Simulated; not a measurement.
**H2Br (doublet): trial inputs and their diagnosis at distance Br1–H2 along a hydrogen transfer = 1.512 Å**

2 inputs are run for H2Br (doublet) as typed; the log has to tell whether the result can be used and what must change.

Method: the settings change from run to run; program: unnamed code, Gaussian basis.

**1. The geometry**

The geometry derives from fragments relaxed apart (PBE0/def2-TZVP) and kept rigid, so it is no stationary point. A hydrogen atom is moved between rigid fragments. No spin-orbit coupling is included. 

3 atoms, charge 0, spin multiplicity 2.

Atoms are counted from 1 here; the program's logs count them from 0.

Bond lengths: Br1–H2 1.512 Å.

Geometry (Å):

```tsv
atom	x (Å)	y (Å)	z (Å)
Br1	0.0000	0.0000	-1.4383
H2	0.0000	0.0000	0.0737
H3	0.0000	0.0000	1.3647
```

**2. Try 1**

in.yaml

```yaml
crystal:
  periodic: [false, false, false]
  atoms:
    - {symbol: Br, position_ang: [0.000000, 0.000000, -1.438333]}
    - {symbol: H, position_ang: [0.000000, 0.000000, 0.073667]}
    - {symbol: H, position_ang: [0.000000, 0.000000, 1.364667]}
basis:
  gaussian: {orbitals: 6-31G}
magnetization: {spin_polarized: false, initial_magnetization: 1}
correlation: {method: sc_nevpt2, electrons: outside_noble_gas, active_space: {window: {electrons: 1, orbitals: 4}}}
accuracy: high
output: {forces: true}
```

Started as:

```bash
> dft run in.yaml --threads 1 --pin off --events-out ev --progress --plain --max-ram 2393MiB
```

The log of the run:

```text
Functional definition: HF
  name "HF"
  cite "Fock, Z. Phys. 61, 126 (1930) doi:10.1007/BF01340294"
  parent pbe
  exchange = exact_x
  correlation = 0
486 factors; integrals over basis functions are off by at most 3.9e-9 eV
mean field evaluation 1: about -70017.0257 eV, gradient 1.0e1 eV
mean field evaluation 2: about -70017.0299 eV, gradient 1.0e1 eV
mean field evaluation 4: about -70017.8489 eV, gradient 1.9e0 eV
mean field evaluation 8: about -70017.8887 eV, gradient 1.5e-4 eV
mean field -70017.88869788 eV, -2573.1099498176 hartree, gradient 2.2e-8 eV, S^2 0.750000; 0 other end points of the search recorded, 0 dependent functions left out
reference -70017.88869788 eV, -2573.1099498176 hartree; 19, 18 occupied and 14, 15 virtual orbitals, 486 factors
state -70017.88869788 eV, -2573.1099498176 hartree
state -70017.88869788 eV, -2573.1099498176 hartree; corrected -70019.18752381 eV, -2573.1576807902 hartree
WARN: 3 active orbitals are nearly empty or full. The corrections depend on them more than the energy does, and are more stable in an active space without them
the calculation of the forces begins
Error: an active orbital is full or empty, and SC-NEVPT2 has no forces then: leave it out of the active space
```

Run time: 2.5 s. Hardware: 1 thread of Arm Neoverse N1, shared host.

Diagnosis: The run stopped with an error. It says: «an active orbital is full or empty, and SC-NEVPT2 has no forces then: leave it out of the active space». Cure: drop the forces, or choose an active space whose orbitals are all partly filled.

**3. Try 2**

in.yaml

```yaml
crystal:
  periodic: [false, false, false]
  atoms:
    - {symbol: Br, position_ang: [0.000000, 0.000000, -1.438333]}
    - {symbol: H, position_ang: [0.000000, 0.000000, 0.073667]}
    - {symbol: H, position_ang: [0.000000, 0.000000, 1.364667]}
basis:
  gaussian: {orbitals: 6-31G}
magnetization: {spin_polarized: false, initial_magnetization: 2}
correlation: {method: ccsdt, electrons: outside_noble_gas, diis_vectors: 12}
```

The command is unchanged.

The log of the run:

```text
Error: a molecule whose nuclei and cores have a total charge of 37 cannot have a net charge of 0 together with 2 unpaired electrons
```

It took 0.03 s on 1 thread of Arm Neoverse N1, shared host.

Diagnosis: The run was refused. The number of unpaired electrons doesn't fit the electron count. Fix: make charge and initial_magnetization agree.

**4. How the runs ended**

```tsv
try	level	ended	cause	time
1	NEVPT2(1,4)/6-31G	stopped by an error	an active orbital is full or empty, and SC-NEVPT2 has no forces then: leave it out of the active space	2.5 s
2	CCSDT on ROHF/6-31G	refused	the number of unpaired electrons doesn't fit the electron count	0.03 s
```

1 stopped by an error, 1 refused.
